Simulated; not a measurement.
**TiCl₄ (singlet): relaxing a cheap start**

Where does this start of TiCl₄ (singlet) end when it is relaxed?

Computed with an electronic-structure code, Gaussian basis. Level: RKS PBE0/def2-TZVP.

**1. Starting geometry**

5 atoms, charge 0, spin multiplicity 1.

Atoms are counted from 1 here; the program's logs count them from 0.

Bond lengths: Ti1–Cl2 2.111 Å, Ti1–Cl3 2.111 Å, Ti1–Cl4 2.111 Å, Ti1–Cl5 2.111 Å. Angles: Cl2–Ti1–Cl3 109.5°, Cl2–Ti1–Cl4 109.5°, Cl2–Ti1–Cl5 109.5°, Cl3–Ti1–Cl4 109.5°, Cl3–Ti1–Cl5 109.5°, Cl4–Ti1–Cl5 109.5°.

The start was built by rule and, where that kept it together, relaxed with GFN2-xTB. Sticks and bond lists go by distance. 

**2. Relaxation**

Input file in.yaml:

```yaml
crystal:
  periodic: [false, false, false]
  atoms:
    - {symbol: Ti, position_ang: [0.000000, 0.000000, 0.000000]}
    - {symbol: Cl, position_ang: [1.217777, 1.218922, 1.219771]}
    - {symbol: Cl, position_ang: [-1.222117, -1.216476, 1.217872]}
    - {symbol: Cl, position_ang: [-1.215526, 1.218723, -1.222214]}
    - {symbol: Cl, position_ang: [1.219866, -1.221170, -1.215429]}
basis:
  gaussian: {orbitals: def2-TZVP}
hamiltonian: {xc: pbe0}
relax: {f_tol: 0.004, max_steps: 80}
```

Launch:

```bash
dft run in.yaml --threads 1 --pin off --events-out ev --progress --plain --max-ram 2176MiB
```

Log, cut to the lines that bear on the results:

```text
Functional definition: PBE0
  name "PBE0"
  cite "Adamo & Barone, J. Chem. Phys. 110, 6158 (1999) doi:10.1063/1.478522"
  cite "Perdew, Burke & Ernzerhof, Phys. Rev. Lett. 77, 3865 (1996) doi:10.1103/PhysRevLett.77.3865"
  parent pbe
[...]
1538 factors; their error is unknown
[...]
mean field -73192.80987839 eV, -2689.7861511625 hartree, gradient 1.4e-5 eV, S^2 0.000000; 0 other end points of the search recorded, 0 dependent functions left out
[...]
reference -73192.80991290 eV, -2689.7861524305 hartree; 45, 45 occupied and 148, 148 virtual orbitals, 1538 factors
relax step   1: F+E_penalty+E_count = -73192.80987839 eV  Δ(F+E_penalty+E_count) = +0.000e0 eV  max|allowed force component| = 6.819e-1 eV/Å  Δτ_max = 0.0000 Å  (28 SCF iters, accepted)
[...]
relax step   3: F+E_penalty+E_count = -73192.92847149 eV  Δ(F+E_penalty+E_count) = -2.152e-3 eV  max|allowed force component| = 6.680e-3 eV/Å  Δτ_max = 0.0068 Å  (29 SCF iters, accepted)
[...]
relax step   4: F+E_penalty+E_count = -73192.92848467 eV  Δ(F+E_penalty+E_count) = -1.318e-5 eV  max|allowed force component| = 6.506e-5 eV/Å  Δτ_max = 0.0006 Å  (21 SCF iters, accepted)
1538 factors; their error is unknown
mean field -73192.92848467 eV, -2689.7905098629 hartree, gradient 3.1e-5 eV, S^2 0.000000; 1 other end points of the search recorded, 0 dependent functions left out
[...]
reference -73192.92851993 eV, -2689.7905111586 hartree; 45, 45 occupied and 148, 148 virtual orbitals, 1538 factors
Total energy: -73192.92851993 eV, -2689.7905111586 hartree
Atom 0 at     0.000000    -0.000000    -0.000000 Å, force     0.000000     0.000000    -0.000000 eV/Å
Atom 1 at     1.247892     1.249065     1.249935 Å, force     0.000065     0.000065     0.000065 eV/Å
Atom 2 at    -1.252339    -1.246559     1.247989 Å, force    -0.000065    -0.000065     0.000065 eV/Å
Atom 3 at    -1.245585     1.248861    -1.252438 Å, force    -0.000065     0.000065    -0.000065 eV/Å
Atom 4 at     1.250032    -1.251368    -1.245486 Å, force     0.000065    -0.000065    -0.000065 eV/Å
Dipole moment:    -0.000000     0.000000     0.000000 e Å
```

Wall time 40 s (1 thread of Intel Xeon 6975P-C, shared host); peak memory 0.64 GiB.

The steps of the relaxation:

| step | energy from step 1 (eV) | largest force component (eV/Å) |
| --- | --- | --- |
| 1 | 0.0000 | 0.6819 |
| 2 | -0.1164 | 0.0848 |
| 3 | -0.1186 | 0.0067 |
| 4 | -0.1186 | 0.0001 |

Close pairs (by a distance rule), those that changed most:

| bond | before (Å) | after (Å) | change (Å) |
| --- | --- | --- | --- |
| Ti1–Cl3 | 2.111 | 2.163 | +0.052 |
| Ti1–Cl2 | 2.111 | 2.163 | +0.052 |
| Ti1–Cl4 | 2.111 | 2.163 | +0.052 |
| Ti1–Cl5 | 2.111 | 2.163 | +0.052 |

Mulliken charges at the end point, from the report:

| atom | value (e) |
| --- | --- |
| Ti1 | 1.10 |
| Cl2 | -0.28 |
| Cl3 | -0.28 |
| Cl4 | -0.28 |
| Cl5 | -0.28 |

At the end: Bond lengths: Ti1–Cl2 2.163 Å, Ti1–Cl3 2.163 Å, Ti1–Cl4 2.163 Å, Ti1–Cl5 2.163 Å. Angles: Cl2–Ti1–Cl3 109.5°, Cl2–Ti1–Cl4 109.5°, Cl2–Ti1–Cl5 109.5°, Cl3–Ti1–Cl4 109.5°, Cl3–Ti1–Cl5 109.5°, Cl4–Ti1–Cl5 109.5°.

**3. Outcome**

| quantity | value |
| --- | --- |
| steps | 4 |
| energy gained | 0.119 eV |
| shift from the start (rms) | 0.047 Å |
| total energy | -73192.9285 eV |
| dipole moment | 0.00 D |

What this shows: The bonds of the start are those of the end. Ti1–Cl3 went from 2.111 to 2.163 Å. No vibrations were run, so this is a stationary point, not a proven minimum, and this spin need not be the ground state's.
